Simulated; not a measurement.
# Sr2MgMoO6: a trial structure relaxed, part 2 of 3

Where does Sr2MgMoO6 go from the start given, structure listed in a database for this formula (I4/m, No. 87)?

DFT PBE, scalar-relativistic, plane waves, PAW. The steps go on from the part before.

### Step 3. Relaxing cell and atoms

The input, input.yaml:

```yaml
crystal:
  lattice:
    - [-2.819724, 2.819724, 4.019856]
    - [2.819724, -2.819724, 4.019856]
    - [2.819724, 2.819724, -4.019856]
  atoms:
    - { symbol: Sr, position: [0.75, 0.25, 0.5] }
    - { symbol: Sr, position: [0.25, 0.75, 0.5] }
    - { symbol: Mg, position: [0.5, 0.5, 0.0] }
    - { symbol: Mo, position: [0.0, 0.0, 0.0] }
    - { symbol: O, position: [0.758177, 0.758177, 0.0] }
    - { symbol: O, position: [0.241823, 0.241823, 0.0] }
    - { symbol: O, position: [0.791174, 0.726173, 0.517347] }
    - { symbol: O, position: [0.208826, 0.273827, 0.482653] }
    - { symbol: O, position: [0.726173, 0.208826, 0.934999] }
    - { symbol: O, position: [0.273827, 0.791174, 0.065001] }
basis:
  ecutwfc: 420
kpoints:
  mp_grid: { grid: [8, 8, 8] }
hamiltonian:
  xc: pbe
scf:
  occupations: { method: gaussian, width: 0.02 }
output:
  forces: true
  stress: true
  eigenvalues: true
relax:
  adjacent_minimum: "off"
  f_tol: 0.01
  max_steps: 80
  cell: { stress_tol: 0.05 }
```

Started as:

```bash
> dft run input.yaml --threads 1 --pin off --max-ram 2560MiB --backend cpu --events-out ev --progress --plain --runs-dir out
```

Log:

```text
Warning: RAYON_NUM_THREADS=1 ignored (pool sized by the plan → 1); use --threads N
Engine: dft, aarch64-unknown-linux-gnu
Pseudopotentials: kind: paw
Pseudopotential: Sr, paw, valence charge 10, recommended cutoff 420 eV (normal), Sr.paw
Pseudopotential: Mg, paw, valence charge 10, recommended cutoff 420 eV (normal), Mg.paw
Pseudopotential: Mo, paw, valence charge 14, recommended cutoff 420 eV (normal), Mo.paw
Pseudopotential: O, paw, valence charge 6, recommended cutoff 420 eV (normal), O.paw
Functional definition: PBE
  parameter kappa = 0.804
  parameter beta = 0.06672455060314922
  exchange = pbe_x(kappa = kappa, mu = beta*pi^2/3)
  correlation = pbe_c(beta = beta)
Crystal: 10 atoms, lattice volume = 127.845 Å³
Basis set: ecut = 420 eV, 2477 PW (Γ), exchange–correlation on 80×80×80 points (8 copies of the dense FFT grid, shifted against one another)
Bands: 50, of which v1, the nominal top of the filled ones, is band 40 counted from 1 (39 counted from 0)
Symmetry: 8 space group operations
Space group: I4/m (ITA 87), of the structure as read, at distance tolerance 5.0e-5 Å
k-points: 78 of 512
Non-local potential: Sr, projectors of the file, l = 0: 3, l = 1: 2, l = 2: 2
Non-local potential: Mg, projectors of the file, l = 0: 3, l = 1: 2, l = 2: 1
Non-local potential: Mo, projectors of the file, l = 0: 3, l = 1: 2, l = 2: 2, l = 3: 1
Non-local potential: O, projectors of the file, l = 0: 2, l = 1: 2, l = 2: 1
PAW form: soft (Blöchl's): semilocal exchange-correlation on the pseudo side does not see the compensation charge
PAW one-centre angular grid: Sr, 110 points (default); XC on 64 Gauss nodes
PAW one-centre angular grid: Mg, 110 points (default); XC on 64 Gauss nodes
PAW one-centre angular grid: Mo, 590 points (default); XC on 64 Gauss nodes
PAW one-centre angular grid: O, 110 points (default); XC on 64 Gauss nodes
Initial density: superposition of atomic densities (neutral atoms: chi_scale 0, normalization atom), corrected by the library's trained network
Initial wavefunctions: pseudopotential atomic-orbital guess
Functional: x = pbe(κ = 0.804, μ = 0.2195149727645171), c = pbe(β = 0.06672455060314922)
SCF iter   1: F=—  HF=-17384.430602 eV  |F-HF|=—  |Δ(HF+E_count)|=         —  Δρ=8.45e-4  dr2=5.59e-4  ethr=1.77e-3  ⟨swp⟩=8.9  Hψ=19209  notcnv=0  defer=7
preconditioner: auto → Resta (q_TF=auto, 2.523 Å⁻¹)  ε∞=4.6  [insulator: Δε(μ)=2.090 eV  Ē_g=13.449 eV  σ=0.020 eV  W_gap=1.00  n_scr=26 (ndim 8)  ℏωp=25.4 eV  f_vac=0.001  D(μ)=0.00/eV (n_scr^D=0)  ε∞_Penn≈4.6]
SCF iter   2: F=—  HF=-17384.435660 eV  |F-HF|=—  |Δ(HF+E_count)|=   5.06e-3  Δρ=6.45e-4  dr2=6.43e-4  ethr=6.99e-7  ⟨swp⟩=3.7  Hψ=9848  notcnv=0  defer=296
SCF iter   3: F=—  HF=-17384.435889 eV  |F-HF|=—  |Δ(HF+E_count)|=   2.29e-4  Δρ=2.94e-4  dr2=1.40e-4  ethr=6.99e-7  ⟨swp⟩=2.0  Hψ=4909  notcnv=0  defer=296
SCF iter   4: F=—  HF=-17384.436008 eV  |F-HF|=—  |Δ(HF+E_count)|=   1.19e-4  Δρ=9.91e-5  dr2=1.99e-5  ethr=1.74e-7  ⟨swp⟩=2.0  Hψ=4842  notcnv=0  defer=296
SCF iter   5: F=—  HF=-17384.436023 eV  |F-HF|=—  |Δ(HF+E_count)|=   1.53e-5  Δρ=2.24e-5  dr2=1.27e-6  ethr=2.48e-8  ⟨swp⟩=2.0  Hψ=5836  notcnv=0  defer=296
SCF iter   6: F=—  HF=-17384.436023 eV  |F-HF|=—  |Δ(HF+E_count)|=   7.15e-8  Δρ=6.90e-6  dr2=1.15e-7  ethr=1.59e-9  ⟨swp⟩=2.1  Hψ=5477  notcnv=0  defer=296
SCF iter   7: F=-17384.436023 eV  HF=-17384.436023 eV  |F-HF|=2.48e-8  |Δ(HF+E_count)|=   2.04e-8  Δρ=3.35e-6  dr2=2.90e-8  ethr=1.25e-10  ⟨swp⟩=10.6  Hψ=16685  notcnv=0
SCF 1 converged in 7 iterations: F = -17384.436023 eV  dr2 = 2.90e-8
relax step   1: F+E_penalty+E_count = -17384.43602322 eV  Δ(F+E_penalty+E_count) = +0.000e0 eV  max|allowed force component| = 3.956e-1 eV/Å  Δτ_max = 0.0000 Å  P = -2.447 GPa  Ω = 127.845 Å³  (7 SCF iters, dr2 threshold 1.00e-7 eV, accepted)
Crystal: 10 atoms, lattice volume = 126.013 Å³
Basis set: ecut = 420 eV, 2445 PW (Γ), exchange–correlation on 80×80×80 points (8 copies of the dense FFT grid, shifted against one another)
Initial density: handed on by an earlier stage of this run
Initial wavefunctions: those handed on with the density
iter 1 solved again at ethr=2.02e-5 eV; its pass at ethr=3.10e-3 eV (dr2=1.61e-2 eV) is discarded
SCF iter   1: F=—  HF=-17384.468143 eV  |F-HF|=—  |Δ(HF+E_count)|=         —  Δρ=3.32e-3  dr2=1.60e-2  ethr=2.02e-5  ⟨swp⟩=2.7  Hψ=18256  notcnv=0
preconditioner: auto → Resta (q_TF=auto, 2.529 Å⁻¹)  ε∞=4.5  [insulator: Δε(μ)=2.253 eV  Ē_g=13.600 eV  σ=0.020 eV  W_gap=1.00  n_scr=26 (ndim 8)  ℏωp=25.6 eV  f_vac=0.001  D(μ)=0.00/eV (n_scr^D=0)  ε∞_Penn≈4.5]
SCF iter   2: F=—  HF=-17384.466139 eV  |F-HF|=—  |Δ(HF+E_count)|=   2.00e-3  Δρ=1.44e-3  dr2=3.86e-3  ethr=2.00e-5  ⟨swp⟩=2.0  Hψ=4421  notcnv=0
SCF iter   3: F=—  HF=-17384.465649 eV  |F-HF|=—  |Δ(HF+E_count)|=   4.89e-4  Δρ=3.23e-4  dr2=1.56e-4  ethr=4.82e-6  ⟨swp⟩=1.2  Hψ=3916  notcnv=0
SCF iter   4: F=—  HF=-17384.465651 eV  |F-HF|=—  |Δ(HF+E_count)|=   1.21e-6  Δρ=7.77e-5  dr2=7.12e-6  ethr=1.95e-7  ⟨swp⟩=2.4  Hψ=6275  notcnv=0
iter 5 did not close the SCF: its close was put off for the readings that it lacked (scf_convergence_deferred on its scf_iter line)
SCF iter   5: F=-17384.465652 eV  HF=-17384.465652 eV  |F-HF|=1.11e-7  |Δ(HF+E_count)|=   1.85e-6  Δρ=2.11e-5  dr2=4.59e-7  ethr=8.90e-9  ⟨swp⟩=2.2  Hψ=5652  notcnv=0
SCF iter   6: F=-17384.465652 eV  HF=-17384.465652 eV  |F-HF|=4.53e-9  |Δ(HF+E_count)|=   2.19e-8  Δρ=4.13e-6  dr2=1.68e-8  ethr=5.73e-10  ⟨swp⟩=4.7  Hψ=16965  notcnv=0
SCF 2 converged in 6 iterations: F = -17384.465652 eV  dr2 = 1.68e-8
relax step   2: F+E_penalty+E_count = -17384.46565239 eV  Δ(F+E_penalty+E_count) = -2.963e-2 eV  max|allowed force component| = 3.570e-2 eV/Å  Δτ_max = 0.0192 Å  P = +0.395 GPa  Ω = 126.013 Å³  energy of the carried Pulay correction = +6.273e-3 eV  (6 SCF iters, dr2 threshold 1.00e-6 eV, accepted)
Crystal: 10 atoms, lattice volume = 126.137 Å³
Basis set: ecut = 420 eV, 2461 PW (Γ), exchange–correlation on 80×80×80 points (8 copies of the dense FFT grid, shifted against one another)
iter 1 solved again at ethr=4.68e-7 eV; its pass at ethr=3.10e-3 eV (dr2=3.74e-4 eV) is discarded
SCF iter   1: F=—  HF=-17384.467092 eV  |F-HF|=—  |Δ(HF+E_count)|=         —  Δρ=6.40e-4  dr2=3.65e-4  ethr=4.68e-7  ⟨swp⟩=2.4  Hψ=17741  notcnv=0
preconditioner: auto → Resta (q_TF=auto, 2.529 Å⁻¹)  ε∞=4.6  [insulator: Δε(μ)=2.200 eV  Ē_g=13.571 eV  σ=0.020 eV  W_gap=1.00  n_scr=26 (ndim 8)  ℏωp=25.6 eV  f_vac=0.001  D(μ)=0.00/eV (n_scr^D=0)  ε∞_Penn≈4.6]
SCF iter   2: F=—  HF=-17384.467083 eV  |F-HF|=—  |Δ(HF+E_count)|=   9.11e-6  Δρ=3.61e-4  dr2=1.25e-4  ethr=4.56e-7  ⟨swp⟩=1.0  Hψ=3900  notcnv=0
SCF iter   3: F=—  HF=-17384.467085 eV  |F-HF|=—  |Δ(HF+E_count)|=   1.50e-6  Δρ=8.07e-5  dr2=8.03e-6  ethr=1.56e-7  ⟨swp⟩=2.4  Hψ=6219  notcnv=0
iter 4 did not close the SCF: its close was put off for the readings that it lacked (scf_convergence_deferred on its scf_iter line)
SCF iter   4: F=-17384.467084 eV  HF=-17384.467084 eV  |F-HF|=1.32e-7  |Δ(HF+E_count)|=   6.65e-7  Δρ=1.98e-5  dr2=4.23e-7  ethr=1.00e-8  ⟨swp⟩=2.0  Hψ=5559  notcnv=0
iter 5 did not close the SCF: its close was put off for the readings that it lacked (scf_convergence_deferred on its scf_iter line)
SCF iter   5: F=-17384.467084 eV  HF=-17384.467084 eV  |F-HF|=2.56e-9  |Δ(HF+E_count)|=   2.14e-7  Δρ=4.36e-6  dr2=1.89e-8  ethr=5.29e-10  ⟨swp⟩=2.0  Hψ=6397  notcnv=0
SCF iter   6: F=-17384.467084 eV  HF=-17384.467084 eV  |F-HF|=7.28e-12  |Δ(HF+E_count)|=   7.60e-9  Δρ=1.15e-6  dr2=1.49e-9  ethr=2.37e-11  ⟨swp⟩=2.9  Hψ=12365  notcnv=0
SCF 3 converged in 6 iterations: F = -17384.467084 eV  dr2 = 1.49e-9
relax step   3: F+E_penalty+E_count = -17384.46708435 eV  Δ(F+E_penalty+E_count) = -1.432e-3 eV  max|allowed force component| = 2.820e-2 eV/Å  Δτ_max = 0.0102 Å  P = +0.220 GPa  Ω = 126.137 Å³  energy of the carried Pulay correction = +5.848e-3 eV  (6 SCF iters, dr2 threshold 5.33e-7 eV, accepted)
[... 11 lines left out ...]
relax step   4: F+E_penalty+E_count = -17384.46818837 eV  Δ(F+E_penalty+E_count) = -1.104e-3 eV  max|allowed force component| = 8.818e-3 eV/Å  Δτ_max = 0.0290 Å  P = -0.020 GPa  Ω = 126.340 Å³  energy of the carried Pulay correction = +5.147e-3 eV  (6 SCF iters, dr2 threshold 1.83e-7 eV, accepted)
[... 12 lines left out ...]
relax step   5: F+E_penalty+E_count = -17384.46331367 eV  Δ(F+E_penalty+E_count) = +4.875e-3 eV  max|allowed force component| = 8.599e-3 eV/Å  Δτ_max = 0.0000 Å  P = -0.086 GPa  Ω = 126.340 Å³  stress off target by 1.15e-1 GPa  SCF on the basis re-selected at this cell (its energy is not comparable with the rows above)  (6 SCF iters)
[... 12 lines left out ...]
relax step   6: F+E_penalty+E_count = -17384.46368540 eV  Δ(F+E_penalty+E_count) = -3.717e-4 eV  max|allowed force component| = 2.786e-3 eV/Å  Δτ_max = 0.0042 Å  P = +0.005 GPa  Ω = 126.255 Å³  energy of the carried Pulay correction = +2.966e-4 eV  (6 SCF iters, dr2 threshold 3.33e-8 eV, accepted)
iter 1 solved again at ethr=1.24e-6 eV; its pass at ethr=3.10e-3 eV (dr2=9.89e-4 eV) is discarded
SCF iter   1: F=—  HF=-17384.463377 eV  |F-HF|=—  |Δ(HF+E_count)|=         —  Δρ=7.58e-6  dr2=2.28e-8  ethr=1.24e-6  ⟨swp⟩=3.5  Hψ=29255  notcnv=0
eigensolver tolerance schedule: the retry pair's looser diagonalisation over-reported the residual by 43315.86 of it (diagonalisation noise at an unbounded share of the residual, at the tolerance the schedule requests for it); recorded, not acted on — ethr = c·dr2/N_el stays at c = 1.0e-1
preconditioner: auto → Resta (q_TF=auto, 2.529 Å⁻¹)  ε∞=4.6  [insulator: Δε(μ)=2.221 eV  Ē_g=13.566 eV  σ=0.020 eV  W_gap=1.00  n_scr=26 (ndim 8)  ℏωp=25.6 eV  f_vac=0.001  D(μ)=0.00/eV (n_scr^D=0)  ε∞_Penn≈4.6]
SCF iter   2: F=—  HF=-17384.463379 eV  |F-HF|=—  |Δ(HF+E_count)|=   2.14e-6  Δρ=3.21e-6  dr2=4.92e-9  ethr=2.85e-11  ⟨swp⟩=4.8  Hψ=13040  notcnv=0
SCF iter   3: F=—  HF=-17384.463379 eV  |F-HF|=—  |Δ(HF+E_count)|=   1.44e-9  Δρ=1.91e-6  dr2=1.55e-9  ethr=6.15e-12  ⟨swp⟩=1.0  Hψ=3940  notcnv=0
iter 4 did not close the SCF: its close was put off for the readings that it lacked (scf_convergence_deferred on its scf_iter line)
SCF iter   4: F=-17384.463379 eV  HF=-17384.463379 eV  |F-HF|=7.28e-12  |Δ(HF+E_count)|=   1.06e-9  Δρ=1.63e-7  dr2=2.79e-11  ethr=1.93e-12  ⟨swp⟩=2.4  Hψ=6049  notcnv=0
iter 5 did not close the SCF: its close was put off for the readings that it lacked (scf_convergence_deferred on its scf_iter line)
SCF iter   5: F=-17384.463379 eV  HF=-17384.463379 eV  |F-HF|=3.64e-12  |Δ(HF+E_count)|=  3.64e-12  Δρ=6.31e-8  dr2=4.94e-12  ethr=1.00e-12  ⟨swp⟩=1.0  Hψ=3900  notcnv=0
iter 6 did not close the SCF: its close was put off for the readings that it lacked (scf_convergence_deferred on its scf_iter line)
SCF iter   6: F=-17384.463379 eV  HF=-17384.463379 eV  |F-HF|=0.00e0  |Δ(HF+E_count)|=  3.64e-12  Δρ=1.19e-8  dr2=1.71e-13  ethr=1.00e-12  ⟨swp⟩=1.0  Hψ=3900  notcnv=0
iter 7 did not close the SCF: its close was put off for the readings that it lacked (scf_convergence_deferred on its scf_iter line)
SCF iter   7: F=-17384.463379 eV  HF=-17384.463379 eV  |F-HF|=0.00e0  |Δ(HF+E_count)|=    0.00e0  Δρ=5.67e-9  dr2=2.74e-14  ethr=1.00e-12  ⟨swp⟩=1.0  Hψ=3900  notcnv=0
SCF iter   8: F=-17384.463379 eV  HF=-17384.463379 eV  |F-HF|=3.64e-12  |Δ(HF+E_count)|=  3.64e-12  Δρ=1.98e-9  dr2=3.62e-15  ethr=1.00e-12  ⟨swp⟩=2.1  Hψ=9180  notcnv=0
SCF 7 converged in 8 iterations: F = -17384.463379 eV  dr2 = 3.62e-15
relax step   7: F+E_penalty+E_count = -17384.46337882 eV  Δ(F+E_penalty+E_count) = +3.066e-4 eV  max|allowed force component| = 2.772e-3 eV/Å  Δτ_max = 0.0000 Å  P = +0.003 GPa  Ω = 126.255 Å³  stress off target by 2.25e-2 GPa  SCF on the basis re-selected at this cell (its energy is not comparable with the rows above)  (8 SCF iters)
basis re-selected at this cell: Δ(F+E_penalty+E_count) = +3.066e-4 eV, ΔP = -0.003 GPa vs the last step (what re-selecting the basis moved, of the pressure what is left beyond the Pulay correction that the steps carried, after the strain that the cell walked since its last selection, with what the two solves' SCF thresholds leave and, on support functions, any second-order correction that the steps lacked; it is no measure of the basis error at this ecutwfc). This SCF's stress stands 2.25e-2 GPa from its target on what of the cell is left free (relax.cell.stress_tol is 5.00e-2 GPa) and its largest allowed force component is 2.77e-3 eV/Å (relax.f_tol is 1.00e-2 eV/Å): within both
SCF converged after 8 iterations
Free energy (F): -17384.463379 eV
Harris-Foulkes:  -17384.463379 eV  (|F-HF|=3.64e-12)
Internal energy: -17384.463379 eV  (E = F + TS)
E sigma→0 (E₀):  -17384.463379 eV
Fermi energy:    9.981338 eV
--- Per-component energies (eV) ---
  E_band       = -588.911616
  E_kinetic    = 2061.092546
  E_local      = -5777.575928  (includes V_loc(G=0)·N_el)
  E_nonlocal   = 923.264897
  E_hartree    = 1914.398109
  E_xc         = -1006.704614
  E_vxc        = -1161.788978  (∫ρ·V_xc dr)
  E_paw        = -9828.049456  (= ΣΔE_a)
  E_vpaw       = -462.715002  (= ΣTr[D̂ρ^β])
  E_aug_tail   = 0.014632  (compensation charges beyond the density's cutoff)
  E_ewald      = -5670.903565
  E_smearing   = -0.000000  (= −TS)
  E_closure    = -0.000000  (closes the sum)
  Σ components = -17384.463379   (vs F -17384.463379, Δ=0.00e0)
--- Forces (eV/Å), atoms counted from 1 ---
  atom   1  Sr    -0.00000000     0.00000000     0.00000000
  atom   2  Sr    -0.00000000     0.00000000     0.00000000
  atom   3  Mg    -0.00000000     0.00000000    -0.00000000
  atom   4  Mo    -0.00000000     0.00000000    -0.00000000
  atom   5  O      0.00000000    -0.00000000    -0.00072484
  atom   6  O      0.00000000     0.00000000     0.00072484
  atom   7  O      0.00277151     0.00263480     0.00000000
  atom   8  O     -0.00277151    -0.00263480     0.00000000
  atom   9  O     -0.00263480     0.00277151    -0.00000000
  atom  10  O      0.00263480    -0.00277151     0.00000000
  max |Σ_I F_I| component: 1.99e-17 eV/Å
--- Stress (GPa, compression-positive) ---
       -0.007370       0.000000       0.000000
       -0.000000      -0.007370      -0.000000
        0.000000       0.000000       0.022522
  P = ⅓ Tr σ = 0.0026 GPa (0.026 kbar)
--- Band table (eV; the first three rows and the last of 78) ---
  k-point 0: bands = ["-63.5610", "-52.8019", "-30.3245", "-30.3219", "-30.3219", "-26.9010", "-26.8904", "-26.8904", "-23.7024", "-23.6540", "-8.2780", "-7.7204", "-7.4942", "-7.0758", "-7.0758", "-7.0326", "-5.9412", "-5.9412", "-5.6853", "-5.6083", "-5.6083", "-5.5870", "4.2980", "4.8705", "4.9264", "4.9824", "4.9824", "5.0085", "6.2246", "6.2638", "6.2638", "7.8048", "7.9104", "7.9104", "8.4801", "8.5146", "8.5146", "8.5925", "8.8551", "8.8551", "11.2980", "11.2980", "11.3782", "14.4113", "14.6203", "15.4648", "15.8666", "15.9355", "15.9355", "16.3693"]
  k-point 1: bands = ["-63.5610", "-52.8019", "-30.3245", "-30.3219", "-30.3219", "-26.9011", "-26.8907", "-26.8905", "-23.6994", "-23.6562", "-8.2874", "-7.7482", "-7.5099", "-7.1472", "-7.1181", "-7.0766", "-5.8982", "-5.8348", "-5.6791", "-5.6145", "-5.5446", "-5.4970", "4.3607", "4.7512", "4.8823", "4.9111", "5.0093", "5.0104", "6.2373", "6.2855", "6.4449", "7.7068", "7.7156", "7.8340", "8.2747", "8.3815", "8.4016", "8.6219", "8.7373", "8.8654", "11.2629", "11.4360", "11.5130", "14.6446", "14.9506", "15.6305", "15.7609", "16.1006", "16.1811", "16.5455"]
  k-point 2: bands = ["-63.5610", "-52.8019", "-30.3245", "-30.3220", "-30.3219", "-26.9012", "-26.8913", "-26.8906", "-23.6922", "-23.6614", "-8.3404", "-7.7907", "-7.5253", "-7.3007", "-7.2813", "-7.0735", "-5.7919", "-5.6702", "-5.6146", "-5.6126", "-5.4029", "-5.3207", "4.0504", "4.6398", "4.9085", "4.9915", "5.0883", "5.1204", "6.2536", "6.3248", "6.7255", "7.3305", "7.5164", "7.6439", "7.7729", "8.1567", "8.2207", "8.4698", "8.5288", "8.8707", "11.1858", "11.7289", "11.7807", "15.2255", "15.4111", "15.8346", "16.1300", "16.5132", "16.6614", "16.8627"]
  k-point 77: bands = ["-63.5610", "-52.8019", "-30.3246", "-30.3219", "-30.3219", "-26.9026", "-26.8907", "-26.8907", "-23.6824", "-23.6687", "-8.5398", "-7.7572", "-7.4619", "-7.4264", "-7.4264", "-7.0633", "-5.6829", "-5.6829", "-5.6003", "-5.3530", "-5.3530", "-5.0807", "3.5908", "4.2553", "4.9515", "5.2190", "5.2190", "5.9213", "6.2460", "6.2460", "6.5985", "7.1570", "7.3013", "7.5174", "7.5174", "7.6968", "7.6968", "8.3217", "8.3217", "8.7770", "11.1625", "12.0904", "12.0904", "14.8345", "15.8390", "15.9929", "16.5114", "16.8762", "16.9885", "17.7238"]
--- Relaxed structure (5 steps of the walk, 5 accepted, 2 SCFs on fresh bases) ---
  F+E_penalty+E_count = -17384.46337882 eV   max|allowed force component| = 2.772e-3 eV/Å   (the final SCF, on the basis selected at the relaxed cell)
  cell:  # Å, volume = 126.2546 Å³
    - [-2.803506228839805, 2.803506228839805, 4.015910341931529]
    - [2.803506228839805, -2.803506228839805, 4.015910341931529]
    - [2.803506228839805, 2.803506228839805, -4.015910341931529]
  atoms:
    - { symbol: Sr, position: [0.75, 0.25, 0.5] }
    - { symbol: Sr, position: [0.25, 0.75, 0.5] }
    - { symbol: Mg, position: [0.49999999999999994, 0.49999999999999994, -3.8450648804120497e-20] }
    - { symbol: Mo, position: [2.859278606682805e-20, -2.5238122258941302e-20, -3.8450648804120545e-20] }
    - { symbol: O, position: [0.7594139166220238, 0.7594139166220238, -3.8450648804120773e-20] }
    - { symbol: O, position: [0.2405860833779761, 0.2405860833779761, -3.8450648804120575e-20] }
    - { symbol: O, position: [0.7990349630994408, 0.7208633153333733, 0.5198982784328142] }
    - { symbol: O, position: [0.20096503690055922, 0.2791366846666265, 0.4801017215671857] }
    - { symbol: O, position: [0.7208633153333737, 0.20096503690055925, 0.921828352233933] }
    - { symbol: O, position: [0.27913668466662667, 0.7990349630994409, 0.07817164776606733] }
```

Wall time 3.9 min (1 thread of Arm Neoverse V1, shared host); peak memory 0.61 GiB.

Step by step:

| step | energy from step 1 (eV/cell) | largest force component (eV/Å) | pressure (GPa) | volume (Å³) |
| --- | --- | --- | --- | --- |
| 1 | 0.0000 | 0.3956 | -2.45 | 127.84 |
| 2 | -0.0296 | 0.0357 | 0.40 | 126.01 |
| 3 | -0.0311 | 0.0282 | 0.22 | 126.14 |
| 4 | -0.0322 | 0.0088 | -0.02 | 126.34 |
| 5 | -0.0273 | 0.0086 | -0.09 | 126.34 |
| 6 | -0.0277 | 0.0028 | 0.01 | 126.25 |
| 7 | -0.0274 | 0.0028 | 0.00 | 126.25 |

Step 1 is the start. Steps 5, 7 each repeat the geometry before them on a plane-wave basis chosen anew, so the energy can jump there without any move.

Lengths and angles in the start's conventional setting:

|  | before | after | change |
| --- | --- | --- | --- |
| a (Å) | 5.639 | 5.607 | -0.6 % |
| b (Å) | 5.639 | 5.607 | -0.6 % |
| c (Å) | 8.040 | 8.032 | -0.1 % |
| volume (Å³/atom) | 12.78 | 12.63 | -1.2 % |
| shortest distance (Å) | 1.942 | 1.929 | -0.7 % |
| space group (0.01 Å) | I4/m | I4/m | same |

The run keeps the 8 symmetry operations of the start, so it could not have lowered the symmetry.

(Part 2 of 3 ends here.)
